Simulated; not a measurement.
# RuC (quintet): one geometry, many settings, part 2 of 2

Gaussian basis; the settings change from run to run. The steps go on from the part before.

### Step 6. CCSD on ROHF/def2-SVP

File in.yaml:

```yaml
crystal:
  periodic: [false, false, false]
  atoms:
    - {symbol: Ru, position_ang: [0.000000, 0.000000, 0.000000]}
    - {symbol: C, position_ang: [0.000000, 0.000000, 1.605400]}
basis:
  gaussian: {orbitals: def2-SVP}
magnetization: {spin_polarized: false, initial_magnetization: 4}
correlation: {method: ccsd, electrons: outside_noble_gas}
output: {forces: true}
```

The run is started by

```console
$ dft run in.yaml --threads 1 --pin off --events-out ev --progress --plain --max-ram 2393MiB
```

Output:

```text
Functional definition: HF
  name "HF"
  cite "Fock, Z. Phys. 61, 126 (1930) doi:10.1007/BF01340294"
  parent pbe
  exchange = exact_x
  correlation = 0
480 factors; integrals over basis functions are off by at most 9.9e-4 eV
mean field evaluation 1: about -3583.6092 eV, gradient 1.4e1 eV
mean field evaluation 2: about -3583.7563 eV, gradient 1.4e1 eV
mean field evaluation 4: about -3584.4088 eV, gradient 5.7e0 eV
mean field evaluation 8: about -3584.5689 eV, gradient 9.9e-1 eV
mean field evaluation 16: about -3584.6009 eV, gradient 1.4e-6 eV
mean field evaluation 32: about -3584.5124 eV, gradient 1.8e0 eV
mean field evaluation 64: about -3584.6009 eV, gradient 2.7e-3 eV
mean field evaluation 96: about -3583.1779 eV, gradient 9.7e-1 eV
mean field evaluation 128: about -3584.5929 eV, gradient 7.0e-1 eV
mean field evaluation 160: about -3583.2809 eV, gradient 1.2e0 eV
mean field evaluation 192: about -3583.1775 eV, gradient 9.3e-1 eV
mean field evaluation 224: about -3580.7346 eV, gradient 1.9e1 eV
mean field evaluation 256: about -3583.1245 eV, gradient 1.4e-3 eV
mean field evaluation 288: about -3584.6007 eV, gradient 5.7e-2 eV
mean field evaluation 320: about -3583.1675 eV, gradient 6.1e-1 eV
mean field evaluation 352: about -3583.1888 eV, gradient 4.9e-4 eV
mean field evaluation 384: about -3582.5566 eV, gradient 4.9e-2 eV
mean field evaluation 416: about -3579.6462 eV, gradient 1.9e1 eV
mean field evaluation 448: about -3582.5567 eV, gradient 8.8e-3 eV
mean field evaluation 480: about -3582.8201 eV, gradient 1.2e-1 eV
mean field evaluation 512: about -3583.0496 eV, gradient 5.9e-4 eV
mean field evaluation 544: about -3581.5879 eV, gradient 3.5e0 eV
mean field evaluation 576: about -3581.3741 eV, gradient 2.6e-1 eV
mean field evaluation 608: about -3581.9184 eV, gradient 2.4e-3 eV
mean field evaluation 640: about -3580.9292 eV, gradient 1.8e0 eV
mean field evaluation 672: about -3584.5245 eV, gradient 1.6e0 eV
mean field evaluation 704: about -3583.0496 eV, gradient 5.9e-3 eV
mean field evaluation 736: about -3583.1238 eV, gradient 1.2e-1 eV
mean field evaluation 768: about -3583.0244 eV, gradient 5.0e-4 eV
mean field evaluation 800: about -3583.1887 eV, gradient 7.3e-2 eV
mean field evaluation 832: about -3583.1518 eV, gradient 1.5e0 eV
mean field evaluation 864: about -3583.1798 eV, gradient 1.2e-3 eV
mean field evaluation 896: about -3581.7266 eV, gradient 1.6e1 eV
mean field evaluation 928: about -3582.5551 eV, gradient 1.3e-1 eV
mean field evaluation 960: about -3582.5513 eV, gradient 3.4e-3 eV
mean field evaluation 992: about -3581.8363 eV, gradient 9.6e-1 eV
mean field evaluation 1024: about -3581.9528 eV, gradient 1.2e-1 eV
mean field evaluation 1056: about -3581.3209 eV, gradient 1.4e1 eV
mean field evaluation 1088: about -3581.8965 eV, gradient 1.0e-2 eV
mean field evaluation 1120: about -3581.7385 eV, gradient 5.1e0 eV
mean field evaluation 1152: about -3581.3749 eV, gradient 8.8e-5 eV
mean field evaluation 1184: about -3584.5934 eV, gradient 4.8e-1 eV
mean field evaluation 1216: about -3584.6009 eV, gradient 5.6e-4 eV
mean field evaluation 1248: about -3582.8204 eV, gradient 2.9e-2 eV
mean field evaluation 1280: about -3583.1229 eV, gradient 1.7e-1 eV
mean field evaluation 1312: about -3582.8477 eV, gradient 6.0e0 eV
mean field evaluation 1344: about -3579.2901 eV, gradient 2.2e1 eV
mean field evaluation 1376: about -3582.0141 eV, gradient 1.1e1 eV
mean field evaluation 1408: about -3581.6921 eV, gradient 7.8e-1 eV
mean field -3584.60086767 eV, -131.7316521573 hartree, gradient 1.6e-6 eV, S^2 6.000000; 27 other end points of the search recorded, 0 dependent functions left out
mean field evaluation 1440: about -3582.1868 eV, gradient 1.3e1 eV
mean field evaluation 1472: about -3584.9100 eV, gradient 1.1e-1 eV
mean field evaluation 1504: about -3583.5940 eV, gradient 1.0e0 eV
mean field evaluation 1536: about -3581.1120 eV, gradient 2.0e1 eV
determinant -3584.60086767 eV, -131.7316521573 hartree, with singles and doubles -3593.45882518 eV, -132.0571760916 hartree
determinant -3583.18881575 eV, -131.6797602062 hartree, with singles and doubles -3591.46395708 eV, -131.9838660410 hartree
determinant -3583.17979202 eV, -131.6794285901 hartree, with singles and doubles -3591.46609648 eV, -131.9839446626 hartree
determinant -3583.12453638 eV, -131.6773979829 hartree, with singles and doubles -3591.68633779 eV, -131.9920383813 hartree
determinant -3583.04960491 eV, -131.6746443023 hartree, with singles and doubles -3591.66081571 eV, -131.9911004621 hartree
determinant -3583.02438154 eV, -131.6737173603 hartree, with singles and doubles -3591.70043902 eV, -131.9925565920 hartree
determinant -3582.82047451 eV, -131.6662239154 hartree, with singles and doubles -3591.56309920 eV, -131.9875094467 hartree
determinant -3582.55670970 eV, -131.6565307372 hartree, with singles and doubles -3590.83509275 eV, -131.9607557031 hartree
determinant -3582.55128914 eV, -131.6563315354 hartree, with singles and doubles -3590.83655230 eV, -131.9608093407 hartree
determinant -3581.95313189 eV, -131.6343496619 hartree, with singles and doubles -3590.09630292 eV, -131.9336056775 hartree
determinant -3581.91841778 eV, -131.6330739419 hartree, with singles and doubles -3589.82567079 eV, -131.9236601305 hartree
determinant -3581.89649511 eV, -131.6322682987 hartree, with singles and doubles -3589.82392067 eV, -131.9235958146 hartree
determinant -3581.75933708 eV, -131.6272278342 hartree, with singles and doubles -3590.25320335 eV, -131.9393716620 hartree
determinant -3581.37490555 eV, -131.6131002357 hartree, with singles and doubles -3589.66379760 eV, -131.9177114003 hartree
5 core orbitals not correlated: weight in the atoms' cores, before any rotation towards them, 0.995 or more for the frozen orbitals, at most 0.004 for the correlated occupied ones
reference -3584.60086767 eV, -131.7316521573 hartree; 8, 4 occupied and 32, 36 virtual orbitals, 480 factors
second order -9.29813613 eV of doubles, -0.06543370 eV of singles
cycle   1  -8.85643582 eV  change    1.5e-3 eV  update   2.9e-3
cycle   2  -8.85940532 eV  change   -3.0e-3 eV  update   2.1e-3
cycle   3  -8.85763241 eV  change    1.8e-3 eV  update   1.4e-3
cycle   4  -8.85993351 eV  change   -2.3e-3 eV  update   8.4e-4
cycle   5  -8.86039745 eV  change   -4.6e-4 eV  update   5.3e-4
cycle   6  -8.86020713 eV  change    1.9e-4 eV  update   3.4e-4
cycle   7  -8.86017732 eV  change    3.0e-5 eV  update   1.7e-4
cycle   8  -8.85990080 eV  change    2.8e-4 eV  update   7.9e-5
cycle   9  -8.85989828 eV  change    2.5e-6 eV  update   4.1e-5
cycle  10  -8.85995190 eV  change   -5.4e-5 eV  update   1.8e-5
cycle  11  -8.85993827 eV  change    1.4e-5 eV  update   9.4e-6
cycle  12  -8.85994383 eV  change   -5.6e-6 eV  update   3.8e-6
cycle  13  -8.85994454 eV  change   -7.1e-7 eV  update   1.4e-6
cycle  14  -8.85994517 eV  change   -6.3e-7 eV  update   6.1e-7
WARN: the results are in doubt because among natural orbitals full CI differs from the method by -0.155 eV
the calculation of the forces begins
Total energy: -3593.46081285 eV, -132.0572491369 hartree
Atom 0 at     0.000000     0.000000     0.000000 Å, force    -0.000000     0.000000    -3.914966 eV/Å
Atom 1 at     0.000000     0.000000     1.605400 Å, force    -0.000000     0.000000     3.914966 eV/Å
Dipole moment:     0.000000     0.000000    -0.445139 e Å
In doubt: among natural orbitals full CI differs from the method by -0.155 eV
```

Run time: 14 s. Hardware: 1 thread of Arm Neoverse V1, shared host.

From the report: correlation -8.8599 eV; T1 0.042; largest double amplitude 0.06. Mind the lines of doubt at the end of the log.

### Step 7. BCCD(T) on UHF/def2-mTZVP

File in.yaml:

```yaml
crystal:
  periodic: [false, false, false]
  atoms:
    - {symbol: Ru, position_ang: [0.000000, 0.000000, 0.000000]}
    - {symbol: C, position_ang: [0.000000, 0.000000, 1.605400]}
basis:
  gaussian: {orbitals: def2-mTZVP}
magnetization: {spin_polarized: true, initial_magnetization: 4}
hamiltonian: {pseudopotentials: {relativity: none}}
correlation: {method: bccd_t, electrons: outside_noble_gas, diis_vectors: 1}
accuracy: high
output: {forces: true}
```

Same command.

Output:

```text
Functional definition: HF
  name "HF"
  cite "Fock, Z. Phys. 61, 126 (1930) doi:10.1007/BF01340294"
  parent pbe
  exchange = exact_x
  correlation = 0
1033 factors; integrals over basis functions are off by at most 3.0e-9 eV
mean field evaluation 1: about -3584.8448 eV, gradient 1.4e1 eV
mean field evaluation 2: about -3585.0381 eV, gradient 1.4e1 eV
mean field evaluation 4: about -3586.1661 eV, gradient 4.4e0 eV
mean field evaluation 8: about -3586.3866 eV, gradient 6.6e-1 eV
mean field evaluation 16: about -3586.4559 eV, gradient 4.2e-3 eV
mean field evaluation 32: about -3579.3907 eV, gradient 1.1e1 eV
mean field evaluation 64: about -3586.4557 eV, gradient 3.1e-2 eV
mean field evaluation 96: about -3586.4559 eV, gradient 5.4e-8 eV
mean field evaluation 128: about -3584.8213 eV, gradient 6.8e0 eV
mean field evaluation 160: about -3586.4205 eV, gradient 7.7e-1 eV
mean field evaluation 192: about -3586.4062 eV, gradient 5.4e-1 eV
mean field evaluation 224: about -3586.4488 eV, gradient 8.5e-1 eV
mean field evaluation 256: about -3586.4413 eV, gradient 1.8e-1 eV
mean field evaluation 288: about -3585.0145 eV, gradient 7.3e-2 eV
mean field evaluation 320: about -3586.4559 eV, gradient 9.0e-3 eV
mean field evaluation 352: about -3584.2105 eV, gradient 1.9e-1 eV
mean field evaluation 384: about -3584.2176 eV, gradient 1.8e-2 eV
mean field evaluation 416: about -3584.9608 eV, gradient 1.2e-1 eV
mean field evaluation 448: about -3585.0708 eV, gradient 1.2e-2 eV
mean field evaluation 480: about -3583.3490 eV, gradient 2.2e0 eV
mean field evaluation 512: about -3583.7467 eV, gradient 4.3e-1 eV
mean field evaluation 544: about -3583.7499 eV, gradient 2.9e-1 eV
mean field evaluation 576: about -3584.9581 eV, gradient 9.5e-2 eV
mean field evaluation 608: about -3583.3022 eV, gradient 1.5e-1 eV
mean field evaluation 640: about -3583.4656 eV, gradient 6.9e-4 eV
mean field evaluation 672: about -3584.2025 eV, gradient 1.9e-1 eV
mean field evaluation 704: about -3583.7136 eV, gradient 6.2e-1 eV
mean field evaluation 736: about -3581.2253 eV, gradient 7.7e-2 eV
mean field evaluation 768: about -3583.1365 eV, gradient 1.4e1 eV
mean field evaluation 800: about -3586.1693 eV, gradient 4.4e0 eV
mean field evaluation 832: about -3584.9237 eV, gradient 4.0e-1 eV
mean field evaluation 864: about -3584.9585 eV, gradient 9.9e-2 eV
mean field evaluation 896: about -3584.9640 eV, gradient 3.0e-2 eV
mean field evaluation 928: about -3584.9600 eV, gradient 8.7e-3 eV
mean field evaluation 960: about -3584.8476 eV, gradient 3.4e0 eV
mean field evaluation 992: about -3584.8657 eV, gradient 5.3e-1 eV
mean field evaluation 1024: about -3584.9918 eV, gradient 2.5e-1 eV
mean field evaluation 1056: about -3584.9375 eV, gradient 2.6e-1 eV
mean field evaluation 1088: about -3584.9718 eV, gradient 2.9e-1 eV
mean field evaluation 1120: about -3583.3963 eV, gradient 1.1e1 eV
mean field evaluation 1152: about -3581.2078 eV, gradient 1.1e1 eV
mean field evaluation 1184: about -3579.3897 eV, gradient 1.4e1 eV
mean field -3586.45590712 eV, -131.7998235994 hartree, gradient 7.0e-8 eV, S^2 6.209626; 26 other end points of the search recorded, 0 dependent functions left out
determinant -3586.45590712 eV, -131.7998235994 hartree, with singles and doubles -3593.63879641 eV, -132.0637899122 hartree
determinant -3585.16442757 eV, -131.7523626014 hartree, with singles and doubles -3591.83322885 eV, -131.9974365284 hartree
determinant -3585.07084837 eV, -131.7489236294 hartree, with singles and doubles -3591.87594812 eV, -131.9990064323 hartree
determinant -3585.01516580 eV, -131.7468773328 hartree, with singles and doubles -3591.73672909 eV, -131.9938902276 hartree
determinant -3584.97232370 eV, -131.7453029144 hartree, with singles and doubles -3591.70092492 eV, -131.9925744483 hartree
determinant -3584.96406932 eV, -131.7449995715 hartree, with singles and doubles -3591.53683601 eV, -131.9865442921 hartree
determinant -3584.95999009 eV, -131.7448496625 hartree, with singles and doubles -3591.53992968 eV, -131.9866579825 hartree
determinant -3584.21762301 eV, -131.7175681757 hartree, with singles and doubles -3590.90266446 eV, -131.9632389177 hartree
determinant -3584.20792746 eV, -131.7172118709 hartree, with singles and doubles -3590.91045436 eV, -131.9635251911 hartree
determinant -3583.74193647 eV, -131.7000870178 hartree, with singles and doubles -3589.87733415 eV, -131.9255587239 hartree
determinant -3583.46563363 eV, -131.6899330757 hartree, with singles and doubles -3589.57340325 eV, -131.9143894694 hartree
determinant -3583.28663644 eV, -131.6833550501 hartree, with singles and doubles -3589.96185835 eV, -131.9286649309 hartree
5 core orbitals not correlated: weight in the atoms' cores, before any rotation towards them, 0.994 or more for the frozen orbitals, at most 0.005 for the correlated occupied ones
reference -3586.45590712 eV, -131.7998235994 hartree; 8, 4 occupied and 39, 43 virtual orbitals, 1033 factors
second order -7.16177881 eV of doubles, -0.00000000 eV of singles
cycle   1  -7.01890744 eV  change    1.6e-1 eV  update   3.1e-2
cycle   2  -7.09986896 eV  change   -8.1e-2 eV  update   1.1e-2
cycle   3  -7.08891735 eV  change    1.1e-2 eV  update   5.9e-3
cycle   4  -7.09558056 eV  change   -6.7e-3 eV  update   4.5e-3
cycle   5  -7.08390074 eV  change    1.2e-2 eV  update   2.2e-3
cycle   6  -7.09104617 eV  change   -7.1e-3 eV  update   1.3e-3
cycle   7  -7.08939867 eV  change    1.6e-3 eV  update   1.0e-3
cycle   8  -7.08959243 eV  change   -1.9e-4 eV  update   7.0e-4
cycle   9  -7.08950970 eV  change    8.3e-5 eV  update   5.7e-4
cycle  10  -7.09004461 eV  change   -5.3e-4 eV  update   4.2e-4
cycle  11  -7.08976104 eV  change    2.8e-4 eV  update   3.4e-4
cycle  12  -7.08992539 eV  change   -1.6e-4 eV  update   2.6e-4
cycle  13  -7.08976054 eV  change    1.6e-4 eV  update   2.1e-4
cycle  14  -7.09004617 eV  change   -2.9e-4 eV  update   1.6e-4
cycle  15  -7.08992475 eV  change    1.2e-4 eV  update   1.3e-4
cycle  16  -7.08998562 eV  change   -6.1e-5 eV  update   1.0e-4
cycle  17  -7.08992139 eV  change    6.4e-5 eV  update   8.2e-5
cycle  18  -7.09002967 eV  change   -1.1e-4 eV  update   6.3e-5
cycle  19  -7.08998480 eV  change    4.5e-5 eV  update   5.2e-5
cycle  20  -7.09000907 eV  change   -2.4e-5 eV  update   3.9e-5
cycle  21  -7.08998318 eV  change    2.6e-5 eV  update   3.2e-5
cycle  22  -7.09002513 eV  change   -4.2e-5 eV  update   2.5e-5
cycle  23  -7.09000821 eV  change    1.7e-5 eV  update   2.0e-5
cycle  24  -7.09001796 eV  change   -9.7e-6 eV  update   1.5e-5
cycle  25  -7.09000742 eV  change    1.1e-5 eV  update   1.3e-5
cycle  26  -7.09002378 eV  change   -1.6e-5 eV  update   9.7e-6
cycle  27  -7.09001738 eV  change    6.4e-6 eV  update   8.0e-6
cycle  28  -7.09002136 eV  change   -4.0e-6 eV  update   6.1e-6
cycle  29  -7.09001700 eV  change    4.4e-6 eV  update   5.0e-6
cycle  30  -7.09002344 eV  change   -6.4e-6 eV  update   3.9e-6
cycle  31  -7.09002097 eV  change    2.5e-6 eV  update   3.2e-6
cycle  32  -7.09002247 eV  change   -1.5e-6 eV  update   2.4e-6
cycle  33  -7.09002084 eV  change    1.6e-6 eV  update   2.0e-6
cycle  34  -7.09002325 eV  change   -2.4e-6 eV  update   1.6e-6
cycle  35  -7.09002238 eV  change    8.7e-7 eV  update   1.3e-6
cycle  36  -7.09002303 eV  change   -6.4e-7 eV  update   1.0e-6
cycle  37  -7.09002223 eV  change    8.0e-7 eV  update   8.3e-7
cycle  38  -7.09002329 eV  change   -1.1e-6 eV  update   6.6e-7
cycle  39  -7.09002295 eV  change    3.5e-7 eV  update   5.5e-7
cycle  40  -7.09002320 eV  change   -2.5e-7 eV  update   4.3e-7
cycle  41  -7.09002310 eV  change    9.6e-8 eV  update   3.6e-7
cycle  42  -7.09002322 eV  change   -1.2e-7 eV  update   2.9e-7
cycle  43  -7.09002316 eV  change    6.7e-8 eV  update   2.4e-7
cycle  44  -7.09002328 eV  change   -1.2e-7 eV  update   2.0e-7
cycle  45  -7.09002321 eV  change    6.8e-8 eV  update   1.7e-7
cycle  46  -7.09002326 eV  change   -4.9e-8 eV  update   1.4e-7
cycle  47  -7.09002319 eV  change    6.4e-8 eV  update   1.2e-7
cycle  48  -7.09002330 eV  change   -1.1e-7 eV  update   1.0e-7
cycle  49  -7.09002326 eV  change    3.6e-8 eV  update   9.0e-8
cycle  50  -7.09002328 eV  change   -1.3e-8 eV  update   7.8e-8
cycle  51  -7.09002254 eV  change    7.4e-7 eV  update   1.3e-7
cycle  52  -7.09002278 eV  change   -2.4e-7 eV  update   7.1e-8
cycle  53  -7.09002265 eV  change    1.4e-7 eV  update   5.5e-8
cycle  54  -7.09002269 eV  change   -4.1e-8 eV  update   4.4e-8
cycle  55  -7.09002266 eV  change    2.7e-8 eV  update   3.7e-8
cycle  56  -7.09002269 eV  change   -2.8e-8 eV  update   3.1e-8
cycle  57  -7.09002266 eV  change    2.7e-8 eV  update   2.7e-8
cycle  58  -7.09002268 eV  change   -1.7e-8 eV  update   2.3e-8
cycle  59  -7.09002266 eV  change    1.3e-8 eV  update   1.9e-8
cycle  60  -7.09002268 eV  change   -1.6e-8 eV  update   1.7e-8
cycle  61  -7.09002267 eV  change    1.4e-8 eV  update   1.4e-8
cycle  62  -7.09002268 eV  change   -9.2e-9 eV  update   1.2e-8
cycle  63  -7.09002267 eV  change    6.6e-9 eV  update   1.1e-8
cycle  64  -7.09002268 eV  change   -8.6e-9 eV  update   9.2e-9
cycle  65  -7.09002267 eV  change    7.7e-9 eV  update   7.9e-9
cycle  66  -7.09002267 eV  change   -5.1e-9 eV  update   6.8e-9
cycle  67  -7.09002267 eV  change    3.6e-9 eV  update   5.9e-9
cycle  68  -7.09002268 eV  change   -4.7e-9 eV  update   5.1e-9
cycle  69  -7.09002267 eV  change    4.3e-9 eV  update   4.4e-9
cycle  70  -7.09002267 eV  change   -2.9e-9 eV  update   3.8e-9
cycle  71  -7.09002267 eV  change    2.0e-9 eV  update   3.3e-9
cycle  72  -7.09002267 eV  change   -2.6e-9 eV  update   2.8e-9
cycle  73  -7.09002267 eV  change    2.4e-9 eV  update   2.5e-9
cycle  74  -7.09002267 eV  change   -1.6e-9 eV  update   2.1e-9
cycle  75  -7.09002267 eV  change    1.1e-9 eV  update   1.8e-9
cycle  76  -7.09002267 eV  change   -1.4e-9 eV  update   1.6e-9
cycle  77  -7.09002267 eV  change    1.3e-9 eV  update   1.4e-9
perturbative correction -0.54790023 eV, -0.0201349621 hartree
the calculation of the forces begins
Total energy: -3594.09383002 eV, -132.0805120889 hartree
Atom 0 at     0.000000     0.000000     0.000000 Å, force     0.000000    -0.000000    -5.169259 eV/Å
Atom 1 at     0.000000     0.000000     1.605400 Å, force    -0.000000     0.000000     5.169259 eV/Å
Dipole moment:    -0.000000    -0.000000    -0.424071 e Å
```

Run time: 56 s. Hardware: 1 thread of Arm Neoverse V1, shared host; peak memory 0.45 GiB.

From the report: ⟨S²⟩ of the determinant 6.210 (pure quintet: 6.00); correlation -7.6379 eV; largest double amplitude 0.05.

### Step 8. CISD/def2-SVPD

File in.yaml:

```yaml
crystal:
  periodic: [false, false, false]
  atoms:
    - {symbol: Ru, position_ang: [0.000000, 0.000000, 0.000000]}
    - {symbol: C, position_ang: [0.000000, 0.000000, 1.605400]}
basis:
  gaussian: {orbitals: def2-SVPD}
magnetization: {spin_polarized: false, initial_magnetization: 4}
correlation: {active_space: {ras: {orbitals: [8, 4, 41], electrons: 20, max_holes: 2, max_particles: 2}, fixed_orbitals: true}}
scf: {lower_state_search: off}
```

The command is unchanged.

Output:

```text
Functional definition: HF
  name "HF"
  cite "Fock, Z. Phys. 61, 126 (1930) doi:10.1007/BF01340294"
  parent pbe
  exchange = exact_x
  correlation = 0
these checks for a lower state are left out or cut short: stability, starts, cluster_reference, orbital_swaps, neighbouring_geometries, increment
527 factors; integrals over basis functions are off by at most 1.3e-3 eV
mean field evaluation 1: about -3583.6029 eV, gradient 1.5e1 eV
mean field evaluation 2: about -3583.7528 eV, gradient 1.5e1 eV
mean field evaluation 4: about -3584.4368 eV, gradient 5.9e0 eV
mean field evaluation 8: about -3584.6076 eV, gradient 1.0e0 eV
mean field evaluation 16: about -3584.6426 eV, gradient 1.6e-6 eV
mean field -3584.64257786 eV, -131.7331849785 hartree, gradient 2.1e-6 eV, S^2 6.000000; 0 other end points of the search recorded, 0 dependent functions left out
reference -3584.64257786 eV, -131.7331849785 hartree; 13, 9 occupied and 41, 45 virtual orbitals, 527 factors
state -3596.31117886 eV, -132.1619981557 hartree
Total energy: -3596.31117886 eV, -132.1619981557 hartree
Checks for a lower state left out: stability, starts, cluster_reference, orbital_swaps, neighbouring_geometries, increment
```

It took 6 min on 1 thread of Arm Neoverse V1, shared host; peak memory 0.35 GiB.

From the report: 720,646 determinants.

### Step 9. All runs side by side

 † marks a result that the program doubts.

| level | correlated | functions | energy (eV) | time |
| --- | --- | --- | --- | --- |
| BCCD on UHF/def2-SVP (beside a point charge) † | outside noble gas | 45 | -3594.3285 | 11 s |
| CASSCF(4,6)/def2-SVP |  | 45 | -3584.7461 | 7 s |
| CASSCF(6,8)/def2-SVP |  | 45 | -3585.6230 | 0.6 s |
| CCSD on ROHF/def2-SVP † | all | 45 | -3597.4961 | 21 s |
| CCSD on ROHF/def2-SVP † | outside noble gas | 45 | -3593.4608 | 14 s |
| BCCD(T) on UHF/def2-mTZVP | outside noble gas | 52 | -3594.0938 | 56 s |
| CISD/def2-SVPD | valence | 54 | -3596.3112 | 6 min |

### Step 10. What came out

The summary covers parts 1 to 2.

| quantity | value |
| --- | --- |
| runs | 7 |
| quickest | CASSCF(6,8)/def2-SVP, 0.6 s |
| slowest | CISD/def2-SVPD, 6 min |

Total energies in different bases, with other cores or another treatment of relativity can't be set against each other. CISD/def2-SVPD took 604 times as long as CASSCF(6,8)/def2-SVP; the jobs differ in more than the method.
